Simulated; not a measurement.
# KHF2: a jump into a vacancy on the F sites

The task, for KHF2: relax the cell and estimate the barrier for vacancy migration on the F sites.

Method: DFT PBE, scalar-relativistic, plane waves, PAW.

2 further runs of the same task are left out: 2 for a broken database entry.

### 1 The starting structure

The structure is tetragonal, space group I4/mcm (No. 140). Conventional cell: a = 5.670 Å, b = 5.670 Å, c = 6.810 Å, α = 90.00°, β = 90.00°, γ = 90.00°. K (site symmetry 422) is surrounded by 8 F at 2.77 Å. Around H (site symmetry mmm) lie 2 F at 1.13 Å. F (site symmetry m2m) has 1 H at 1.13 Å as nearest neighbours.

As a file:

```cif
data_structure
_symmetry_space_group_name_H-M 'P 1'
_symmetry_Int_Tables_number 1
_cell_length_a 5.2601
_cell_length_b 5.2601
_cell_length_c 5.2601
_cell_angle_alpha 114.774
_cell_angle_beta 114.774
_cell_angle_gamma 99.319
_cell_volume 109.47
loop_
_atom_site_label
_atom_site_type_symbol
_atom_site_fract_x
_atom_site_fract_y
_atom_site_fract_z
_atom_site_occupancy
K1 K 0.25000 0.25000 0.00000 1
K2 K 0.75000 0.75000 0.00000 1
H1 H 0.50000 0.00000 0.50000 1
H2 H 0.00000 0.50000 0.50000 1
F1 F 0.64080 0.14080 0.78160 1
F2 F 0.14080 0.35920 0.50000 1
F3 F 0.35920 0.85920 0.21840 1
F4 F 0.85920 0.64080 0.50000 1
```

Source of the structure: the Crystallography Open Database.

### 2 Probe: one point at the start

The input, input.yaml:

```yaml
crystal:
  lattice:
    - [-2.835, 2.835, 3.405]
    - [2.835, -2.835, 3.405]
    - [2.835, 2.835, -3.405]
  atoms:
    - { symbol: K, position: [0.25, 0.25, 0.0] }
    - { symbol: K, position: [0.75, 0.75, 0.0] }
    - { symbol: H, position: [0.5, 0.0, 0.5] }
    - { symbol: H, position: [0.0, 0.5, 0.5] }
    - { symbol: F, position: [0.6408, 0.1408, 0.7816] }
    - { symbol: F, position: [0.1408, 0.3592, 0.5] }
    - { symbol: F, position: [0.3592, 0.8592, 0.2184] }
    - { symbol: F, position: [0.8592, 0.6408, 0.5] }
basis:
  ecutwfc: 420
kpoints:
  mp_grid: { grid: [4, 4, 4] }
hamiltonian:
  xc: pbe
scf:
  occupations: { method: gaussian, width: 0.1 }
output:
  forces: true
  stress: true
  eigenvalues: true
```

Launch:

```
$ dft run input.yaml --threads 4 --pin off --max-ram 9216MiB --backend cpu --events-out ev --progress --plain --runs-dir out
```

The log of the run (excerpt; [...] marks lines left out):

```text
[...]
SCF converged after 6 iterations
Free energy (F): -6347.875312 eV
[...]
E sigma→0 (E₀):  -6347.875312 eV
Fermi energy:    3.489978 eV
[...]
--- Forces (eV/Å), atoms counted from 1 ---
  atom   1  K     -0.00000000     0.00000000     0.00000000
  atom   2  K     -0.00000000     0.00000000     0.00000000
  atom   3  H      0.00000000    -0.00000000     0.00000000
  atom   4  H      0.00000000     0.00000000     0.00000000
  atom   5  F      0.37563532     0.37563532     0.00000000
  atom   6  F     -0.37563532     0.37563532    -0.00000000
  atom   7  F     -0.37563532    -0.37563532     0.00000000
  atom   8  F      0.37563532    -0.37563532     0.00000000
[...]
--- Stress (GPa, compression-positive) ---
        2.821517       0.000000       0.000000
        0.000000       2.821517       0.000000
        0.000000       0.000000       1.094187
  P = ⅓ Tr σ = 2.2457 GPa (22.457 kbar)
--- Band table (eV; the first three rows and the last of 13) ---
[...]
```

It took 0.7 s on 4 threads of Intel Xeon Platinum 8375C at 2.90GHz (Ice Lake), shared host; peak memory 0.54 GiB.

Read-out: pressure 2.2 GPa, largest force 0.53 eV/Å, gap on this mesh 7.12 eV. The gap decides the next run's mesh: 6×6×6 points and a smearing of 0.02 eV.

### 3 Relaxing cell and atoms

Changes to input.yaml since step 2:

```diff
@@ -17,3 +17,3 @@
 kpoints:
-  mp_grid: { grid: [4, 4, 4] }
+  mp_grid: { grid: [6, 6, 6] }
 hamiltonian:
@@ -21,3 +21,3 @@
 scf:
-  occupations: { method: gaussian, width: 0.1 }
+  occupations: { method: gaussian, width: 0.02 }
 output:
@@ -26 +26,6 @@
   eigenvalues: true
+relax:
+  adjacent_minimum: "off"
+  f_tol: 0.005
+  max_steps: 80
+  cell: { stress_tol: 0.05 }
```

Launch:

```
$ dft run input.yaml --threads 4 --pin off --max-ram 9216MiB --backend cpu --events-out ev --progress --plain --runs-dir out
```

The log of the run:

```text
Warning: RAYON_NUM_THREADS=4 ignored (pool sized by the plan → 4); use --threads N
Engine: dft, x86_64-unknown-linux-gnu
Pseudopotentials: kind: paw
Pseudopotential: K, paw, valence charge 9, recommended cutoff 420 eV (normal), K.paw
Pseudopotential: H, paw, valence charge 1, recommended cutoff 420 eV (normal), H.paw
Pseudopotential: F, paw, valence charge 7, recommended cutoff 420 eV (normal), F.paw
Functional definition: PBE
  parameter kappa = 0.804
  parameter beta = 0.06672455060314922
  exchange = pbe_x(kappa = kappa, mu = beta*pi^2/3)
  correlation = pbe_c(beta = beta)
Crystal: 8 atoms, lattice volume = 109.467 Å³
Basis set: ecut = 420 eV, 2139 PW (Γ), exchange–correlation on 72×72×72 points (8 copies of the dense FFT grid, shifted against one another)
Bands: 32, of which v1, the nominal top of the filled ones, is band 24 counted from 1 (23 counted from 0)
Symmetry: 16 space group operations
Space group: I4/mcm (ITA 140), of the structure as read, at distance tolerance 4.8e-5 Å
k-points: 30 of 216
Non-local potential: K, projectors of the file, l = 0: 3, l = 1: 2, l = 2: 2
Non-local potential: H, projectors of the file, l = 0: 2, l = 1: 1
Non-local potential: F, projectors of the file, l = 0: 2, l = 1: 2, l = 2: 1
PAW form: soft (Blöchl's): semilocal exchange-correlation on the pseudo side does not see the compensation charge
PAW one-centre angular grid: K, 110 points (default); XC on 64 Gauss nodes
PAW one-centre angular grid: H, 110 points (default); XC on 64 Gauss nodes
PAW one-centre angular grid: F, 110 points (default); XC on 64 Gauss nodes
Initial density: superposition of atomic densities (neutral atoms: chi_scale 0, normalization atom), corrected by the library's trained network
Initial wavefunctions: pseudopotential atomic-orbital guess
Functional: x = pbe(κ = 0.804, μ = 0.2195149727645171), c = pbe(β = 0.06672455060314922)
SCF iter   1: F=—  HF=-6347.873539 eV  |F-HF|=—  |Δ(HF+E_count)|=         —  Δρ=1.50e-3  dr2=1.30e-3  ethr=1.77e-3  ⟨swp⟩=7.3  Hψ=4906  notcnv=0  defer=2
preconditioner: auto → Resta (q_TF=auto, 2.378 Å⁻¹)  ε∞=2.6  [insulator: Δε(μ)=7.131 eV  Ē_g=19.454 eV  σ=0.020 eV  W_gap=1.00  n_scr=18 (ndim 8)  ℏωp=24.6 eV  f_vac=0.133  D(μ)=0.00/eV (n_scr^D=0)  ε∞_Penn≈2.6]
SCF iter   2: F=—  HF=-6347.874682 eV  |F-HF|=—  |Δ(HF+E_count)|=   1.14e-3  Δρ=7.47e-4  dr2=2.47e-4  ethr=2.71e-6  ⟨swp⟩=2.5  Hψ=2124  notcnv=0  defer=80
SCF iter   3: F=—  HF=-6347.875102 eV  |F-HF|=—  |Δ(HF+E_count)|=   4.20e-4  Δρ=3.08e-4  dr2=5.97e-5  ethr=5.15e-7  ⟨swp⟩=2.0  Hψ=1254  notcnv=0  defer=80
SCF iter   4: F=—  HF=-6347.875259 eV  |F-HF|=—  |Δ(HF+E_count)|=   1.57e-4  Δρ=5.10e-5  dr2=2.60e-6  ethr=1.24e-7  ⟨swp⟩=2.1  Hψ=1544  notcnv=0  defer=80
iter 5 did not close the SCF: its close was put off for the readings that it lacked (scf_convergence_deferred on its scf_iter line)
SCF iter   5: F=-6347.875260 eV  HF=-6347.875260 eV  |F-HF|=5.71e-8  |Δ(HF+E_count)|=   4.71e-7  Δρ=1.16e-5  dr2=7.82e-8  ethr=5.42e-9  ⟨swp⟩=2.2  Hψ=1509  notcnv=0  defer=80
SCF iter   6: F=-6347.875260 eV  HF=-6347.875260 eV  |F-HF|=1.28e-8  |Δ(HF+E_count)|=   6.34e-8  Δρ=3.42e-6  dr2=7.93e-9  ethr=1.63e-10  ⟨swp⟩=8.1  Hψ=4649  notcnv=0
SCF 1 converged in 6 iterations: F = -6347.875260 eV  dr2 = 7.93e-9
relax step   1: F+E_penalty+E_count = -6347.87525981 eV  Δ(F+E_penalty+E_count) = +0.000e0 eV  max|allowed force component| = 3.756e-1 eV/Å  Δτ_max = 0.0000 Å  P = +2.244 GPa  Ω = 109.467 Å³  (6 SCF iters, dr2 threshold 1.00e-7 eV, accepted)
Crystal: 8 atoms, lattice volume = 114.560 Å³
Basis set: ecut = 420 eV, 2211 PW (Γ), exchange–correlation on 72×72×72 points (8 copies of the dense FFT grid, shifted against one another)
Initial density: handed on by an earlier stage of this run
Initial wavefunctions: those handed on with the density
iter 1 solved again at ethr=2.57e-5 eV; its pass at ethr=3.10e-3 eV (dr2=1.23e-2 eV) is discarded
SCF iter   1: F=—  HF=-6347.895133 eV  |F-HF|=—  |Δ(HF+E_count)|=         —  Δρ=2.53e-3  dr2=1.22e-2  ethr=2.57e-5  ⟨swp⟩=2.3  Hψ=5481  notcnv=0
preconditioner: auto → Resta (q_TF=auto, 2.360 Å⁻¹)  ε∞=2.6  [insulator: Δε(μ)=6.980 eV  Ē_g=19.288 eV  σ=0.020 eV  W_gap=1.00  n_scr=18 (ndim 8)  ℏωp=24.0 eV  f_vac=0.150  D(μ)=0.00/eV (n_scr^D=0)  ε∞_Penn≈2.6]
SCF iter   2: F=—  HF=-6347.891044 eV  |F-HF|=—  |Δ(HF+E_count)|=   4.09e-3  Δρ=1.47e-3  dr2=3.67e-3  ethr=2.55e-5  ⟨swp⟩=3.0  Hψ=1742  notcnv=0
SCF iter   3: F=—  HF=-6347.889691 eV  |F-HF|=—  |Δ(HF+E_count)|=   1.35e-3  Δρ=8.46e-4  dr2=6.21e-4  ethr=7.64e-6  ⟨swp⟩=2.2  Hψ=1747  notcnv=0
SCF iter   4: F=—  HF=-6347.889585 eV  |F-HF|=—  |Δ(HF+E_count)|=   1.07e-4  Δρ=2.58e-4  dr2=6.00e-5  ethr=1.29e-6  ⟨swp⟩=2.1  Hψ=1620  notcnv=0
SCF iter   5: F=—  HF=-6347.889592 eV  |F-HF|=—  |Δ(HF+E_count)|=   6.69e-6  Δρ=4.41e-5  dr2=2.02e-6  ethr=1.25e-7  ⟨swp⟩=2.2  Hψ=1588  notcnv=0
SCF iter   6: F=-6347.889594 eV  HF=-6347.889594 eV  |F-HF|=5.12e-10  |Δ(HF+E_count)|=   2.88e-6  Δρ=1.13e-5  dr2=1.11e-7  ethr=1.67e-9  ⟨swp⟩=6.6  Hψ=4332  notcnv=0
SCF 2 converged in 6 iterations: F = -6347.889594 eV  dr2 = 1.11e-7
relax step   2: F+E_penalty+E_count = -6347.88959447 eV  Δ(F+E_penalty+E_count) = -1.433e-2 eV  max|allowed force component| = 1.755e-1 eV/Å  Δτ_max = 0.0053 Å  P = +0.127 GPa  Ω = 114.560 Å³  energy of the carried Pulay correction = -1.433e-2 eV  (6 SCF iters, dr2 threshold 8.00e-7 eV, accepted)
Crystal: 8 atoms, lattice volume = 113.532 Å³
iter 1 solved again at ethr=4.60e-6 eV; its pass at ethr=3.10e-3 eV (dr2=2.21e-3 eV) is discarded
SCF iter   1: F=—  HF=-6347.898348 eV  |F-HF|=—  |Δ(HF+E_count)|=         —  Δρ=2.44e-3  dr2=2.18e-3  ethr=4.60e-6  ⟨swp⟩=2.4  Hψ=4766  notcnv=0
preconditioner: auto → Resta (q_TF=auto, 2.364 Å⁻¹)  ε∞=2.6  [insulator: Δε(μ)=6.903 eV  Ē_g=19.261 eV  σ=0.020 eV  W_gap=1.00  n_scr=18 (ndim 8)  ℏωp=24.1 eV  f_vac=0.139  D(μ)=0.00/eV (n_scr^D=0)  ε∞_Penn≈2.6]
SCF iter   2: F=—  HF=-6347.897956 eV  |F-HF|=—  |Δ(HF+E_count)|=   3.92e-4  Δρ=1.13e-3  dr2=3.20e-4  ethr=4.54e-6  ⟨swp⟩=2.0  Hψ=1556  notcnv=0
SCF iter   3: F=—  HF=-6347.897965 eV  |F-HF|=—  |Δ(HF+E_count)|=   9.00e-6  Δρ=5.18e-4  dr2=8.66e-5  ethr=6.66e-7  ⟨swp⟩=2.5  Hψ=1465  notcnv=0
SCF iter   4: F=—  HF=-6347.897954 eV  |F-HF|=—  |Δ(HF+E_count)|=   1.07e-5  Δρ=5.24e-5  dr2=2.54e-6  ethr=1.80e-7  ⟨swp⟩=2.8  Hψ=1592  notcnv=0
SCF iter   5: F=-6347.897955 eV  HF=-6347.897955 eV  |F-HF|=6.76e-8  |Δ(HF+E_count)|=   4.39e-7  Δρ=1.14e-5  dr2=9.62e-8  ethr=1.67e-9  ⟨swp⟩=6.6  Hψ=4304  notcnv=0
SCF 3 converged in 5 iterations: F = -6347.897955 eV  dr2 = 9.62e-8
relax step   3: F+E_penalty+E_count = -6347.89795487 eV  Δ(F+E_penalty+E_count) = -8.360e-3 eV  max|allowed force component| = 1.758e-2 eV/Å  Δτ_max = 0.0115 Å  P = +0.020 GPa  Ω = 113.532 Å³  energy of the carried Pulay correction = -1.149e-2 eV  (5 SCF iters, dr2 threshold 8.00e-7 eV, accepted)
[... 9 lines left out ...]
relax step   4: F+E_penalty+E_count = -6347.89834091 eV  Δ(F+E_penalty+E_count) = -3.860e-4 eV  max|allowed force component| = 3.801e-4 eV/Å  Δτ_max = 0.0005 Å  P = +0.003 GPa  Ω = 113.422 Å³  energy of the carried Pulay correction = -1.118e-2 eV  (5 SCF iters, dr2 threshold 1.93e-8 eV, accepted)
[... 10 lines left out ...]
relax step   5: F+E_penalty+E_count = -6347.91239381 eV  Δ(F+E_penalty+E_count) = -1.405e-2 eV  max|allowed force component| = 7.326e-4 eV/Å  Δτ_max = 0.0000 Å  P = +0.237 GPa  Ω = 113.422 Å³  stress off target by 3.03e-1 GPa  SCF on the basis re-selected at this cell (its energy is not comparable with the rows above)  (6 SCF iters)
[... 10 lines left out ...]
relax step   6: F+E_penalty+E_count = -6347.91081087 eV  Δ(F+E_penalty+E_count) = +1.583e-3 eV  max|allowed force component| = 4.097e-4 eV/Å  Δτ_max = 0.0015 Å  P = +0.047 GPa  Ω = 114.234 Å³  energy of the carried Pulay correction = -2.365e-3 eV  (5 SCF iters, dr2 threshold 2.30e-7 eV, accepted)
[... 8 lines left out ...]
relax step   7: F+E_penalty+E_count = -6347.91331977 eV  Δ(F+E_penalty+E_count) = -2.509e-3 eV  max|allowed force component| = 2.345e-4 eV/Å  Δτ_max = 0.0000 Å  P = +0.066 GPa  Ω = 114.234 Å³  stress off target by 8.33e-2 GPa  SCF on the basis re-selected at this cell (its energy is not comparable with the rows above)  (5 SCF iters)
[... 10 lines left out ...]
relax step   8: F+E_penalty+E_count = -6347.91260007 eV  Δ(F+E_penalty+E_count) = +7.197e-4 eV  max|allowed force component| = 2.495e-7 eV/Å  Δτ_max = 0.0005 Å  P = +0.004 GPa  Ω = 114.510 Å³  energy of the carried Pulay correction = -7.851e-4 eV  (5 SCF iters, dr2 threshold 1.73e-8 eV, accepted)
iter 1 solved again at ethr=8.98e-8 eV; its pass at ethr=3.10e-3 eV (dr2=4.31e-5 eV) is discarded
SCF iter   1: F=—  HF=-6347.913364 eV  |F-HF|=—  |Δ(HF+E_count)|=         —  Δρ=2.63e-5  dr2=1.11e-7  ethr=8.98e-8  ⟨swp⟩=4.0  Hψ=7269  notcnv=0
preconditioner: auto → Resta (q_TF=auto, 2.360 Å⁻¹)  ε∞=2.6  [insulator: Δε(μ)=6.897 eV  Ē_g=19.244 eV  σ=0.020 eV  W_gap=1.00  n_scr=18 (ndim 8)  ℏωp=24.0 eV  f_vac=0.143  D(μ)=0.00/eV (n_scr^D=0)  ε∞_Penn≈2.6]
SCF iter   2: F=—  HF=-6347.913395 eV  |F-HF|=—  |Δ(HF+E_count)|=   3.13e-5  Δρ=1.14e-5  dr2=3.14e-8  ethr=2.31e-10  ⟨swp⟩=3.0  Hψ=1877  notcnv=0
SCF iter   3: F=—  HF=-6347.913396 eV  |F-HF|=—  |Δ(HF+E_count)|=   8.00e-7  Δρ=5.28e-6  dr2=4.15e-9  ethr=6.55e-11  ⟨swp⟩=2.0  Hψ=1283  notcnv=0
SCF iter   4: F=-6347.913396 eV  HF=-6347.913396 eV  |F-HF|=1.30e-10  |Δ(HF+E_count)|=   1.86e-7  Δρ=2.01e-7  dr2=4.49e-11  ethr=1.00e-12  ⟨swp⟩=4.5  Hψ=4393  notcnv=0
SCF 9 converged in 4 iterations: F = -6347.913396 eV  dr2 = 4.49e-11
relax step   9: F+E_penalty+E_count = -6347.91339596 eV  Δ(F+E_penalty+E_count) = -7.959e-4 eV  max|allowed force component| = 2.093e-6 eV/Å  Δτ_max = 0.0000 Å  P = +0.008 GPa  Ω = 114.510 Å³  stress off target by 1.33e-2 GPa  SCF on the basis re-selected at this cell (its energy is not comparable with the rows above)  (4 SCF iters)
basis re-selected at this cell: Δ(F+E_penalty+E_count) = -7.959e-4 eV, ΔP = +0.004 GPa vs the last step (what re-selecting the basis moved, of the pressure what is left beyond the Pulay correction that the steps carried, after the strain that the cell walked since its last selection, with what the two solves' SCF thresholds leave and, on support functions, any second-order correction that the steps lacked; it is no measure of the basis error at this ecutwfc). This SCF's stress stands 1.33e-2 GPa from its target on what of the cell is left free (relax.cell.stress_tol is 5.00e-2 GPa) and its largest allowed force component is 2.09e-6 eV/Å (relax.f_tol is 5.00e-3 eV/Å): within both
SCF converged after 4 iterations
Free energy (F): -6347.913396 eV
Harris-Foulkes:  -6347.913396 eV  (|F-HF|=1.30e-10)
Internal energy: -6347.913396 eV  (E = F + TS)
E sigma→0 (E₀):  -6347.913396 eV
Fermi energy:    3.073394 eV
--- Per-component energies (eV) ---
  E_band       = -417.057749
  E_kinetic    = 1361.986719
  E_local      = -3677.330313  (includes V_loc(G=0)·N_el)
  E_nonlocal   = 321.502037
  E_hartree    = 1331.886473
  E_xc         = -609.069511
  E_vxc        = -764.078967  (∫ρ·V_xc dr)
  E_paw        = -2366.592963  (= ΣΔE_a)
  E_vpaw       = -322.916806  (= ΣTr[D̂ρ^β])
  E_aug_tail   = 0.006617  (compensation charges beyond the density's cutoff)
  E_ewald      = -2710.302455
  E_smearing   = -0.000000  (= −TS)
  E_closure    = -0.000000  (closes the sum)
  Σ components = -6347.913396   (vs F -6347.913396, Δ=0.00e0)
--- Forces (eV/Å), atoms counted from 1 ---
  atom   1  K     -0.00000000     0.00000000     0.00000000
  atom   2  K     -0.00000000     0.00000000     0.00000000
  atom   3  H     -0.00000000    -0.00000000     0.00000000
  atom   4  H      0.00000000     0.00000000    -0.00000000
  atom   5  F     -0.00000209    -0.00000209    -0.00000000
  atom   6  F      0.00000209    -0.00000209    -0.00000000
  atom   7  F      0.00000209     0.00000209    -0.00000000
  atom   8  F     -0.00000209     0.00000209    -0.00000000
  max |Σ_I F_I| component: 1.30e-18 eV/Å
--- Stress (GPa, compression-positive) ---
        0.005454      -0.000000      -0.000000
       -0.000000       0.005454       0.000000
        0.000000      -0.000000       0.013270
  P = ⅓ Tr σ = 0.0081 GPa (0.081 kbar)
--- Band table (eV; the first three rows and the last of 30) ---
  k-point 0: bands = ["-26.0920", "-26.0035", "-20.7083", "-20.5620", "-19.5262", "-19.5262", "-9.8739", "-9.5904", "-9.5904", "-9.5216", "-9.5216", "-9.3342", "-4.9722", "-4.5737", "-1.4551", "-1.4551", "-1.3538", "-1.0369", "-0.7809", "-0.6380", "-0.6380", "-0.5278", "-0.5278", "-0.4227", "6.5219", "9.4574", "10.2509", "10.3394", "11.0824", "11.0824", "12.9582", "12.9582"]
  k-point 1: bands = ["-26.0876", "-26.0057", "-20.6991", "-20.5810", "-19.5282", "-19.5234", "-9.8629", "-9.5981", "-9.5505", "-9.5424", "-9.5210", "-9.3284", "-4.9141", "-4.6309", "-1.4294", "-1.3513", "-1.3035", "-1.0491", "-0.7890", "-0.7308", "-0.6855", "-0.6260", "-0.5264", "-0.4612", "6.9398", "9.5479", "10.3102", "10.5091", "10.8053", "11.2942", "11.8689", "12.4944"]
  k-point 2: bands = ["-26.0788", "-26.0102", "-20.6806", "-20.6176", "-19.5320", "-19.5196", "-9.8389", "-9.6135", "-9.5832", "-9.5219", "-9.4693", "-9.3167", "-4.7935", "-4.7087", "-1.3872", "-1.3771", "-1.3465", "-1.0721", "-0.7855", "-0.7831", "-0.7509", "-0.6026", "-0.5474", "-0.5324", "7.9899", "9.7003", "10.1625", "10.3075", "10.7834", "11.0092", "11.7570", "11.9300"]
  k-point 29: bands = ["-26.0597", "-26.0216", "-20.7200", "-20.5812", "-19.5452", "-19.5452", "-9.7990", "-9.5902", "-9.5902", "-9.4456", "-9.4456", "-9.2901", "-4.9580", "-4.4512", "-1.7868", "-1.4631", "-1.4631", "-1.1637", "-1.0505", "-0.6203", "-0.6203", "-0.5759", "-0.5759", "-0.3751", "9.1207", "9.5857", "10.1487", "10.5226", "10.5640", "11.6999", "11.6999", "12.0534"]
--- Relaxed structure (6 steps of the walk, 6 accepted, 3 SCFs on fresh bases) ---
  F+E_penalty+E_count = -6347.91339596 eV   max|allowed force component| = 2.093e-6 eV/Å   (the final SCF, on the basis selected at the relaxed cell)
  cell:  # Å, volume = 114.5100 Å³
    - [-2.875170801481543, 2.875170801481543, 3.463029369609918]
    - [2.875170801481543, -2.875170801481543, 3.463029369609918]
    - [2.875170801481543, 2.875170801481543, -3.463029369609918]
  atoms:
    - { symbol: K, position: [0.25, 0.25, -3.9438571089088824e-20] }
    - { symbol: K, position: [0.7500000000000001, 0.7500000000000001, -3.943857108908967e-20] }
    - { symbol: H, position: [0.5, 3.704835465944728e-20, 0.5] }
    - { symbol: H, position: [-7.648692574853634e-20, 0.5, 0.5] }
    - { symbol: F, position: [0.6413925317881116, 0.14139253178811154, 0.7827850635762231] }
    - { symbol: F, position: [0.14139253178811162, 0.35860746821188844, 0.5] }
    - { symbol: F, position: [0.3586074682118884, 0.8586074682118883, 0.2172149364237768] }
    - { symbol: F, position: [0.8586074682118885, 0.6413925317881117, 0.5] }
```

Wall time 11 s (4 threads of Intel Xeon Platinum 8375C at 2.90GHz (Ice Lake), shared host); peak memory 0.61 GiB.

The steps of the relaxation:

```csv
step,E - E(step 1) (eV/cell),largest force component (eV/Å),pressure (GPa),volume (Å³)
1,0.0000,0.3756,2.24,109.47
2,-0.0143,0.1755,0.13,114.56
3,-0.0227,0.0176,0.02,113.53
4,-0.0231,0.0004,0.00,113.42
5,-0.0371,0.0007,0.24,113.42
6,-0.0356,0.0004,0.05,114.23
7,-0.0381,0.0002,0.07,114.23
8,-0.0373,0.0000,0.00,114.51
9,-0.0381,0.0000,0.01,114.51
```

Step 1 is the start. Steps 5, 7, 9 each repeat the geometry before them on a plane-wave basis chosen anew, so the energy can jump there without any move.

Lengths and angles in the start's conventional setting:

|  | before | after | change |
| --- | --- | --- | --- |
| a (Å) | 5.670 | 5.750 | +1.4 % |
| b (Å) | 5.670 | 5.750 | +1.4 % |
| c (Å) | 6.810 | 6.926 | +1.7 % |
| volume (Å³/atom) | 13.68 | 14.31 | +4.6 % |
| shortest distance (Å) | 1.129 | 1.150 | +1.8 % |
| space group (0.01 Å) | I4/mcm | I4/mcm | same |

The run keeps the 16 symmetry operations of the start, so it could not have lowered the symmetry.

(Part 1 of 4 ends here.)
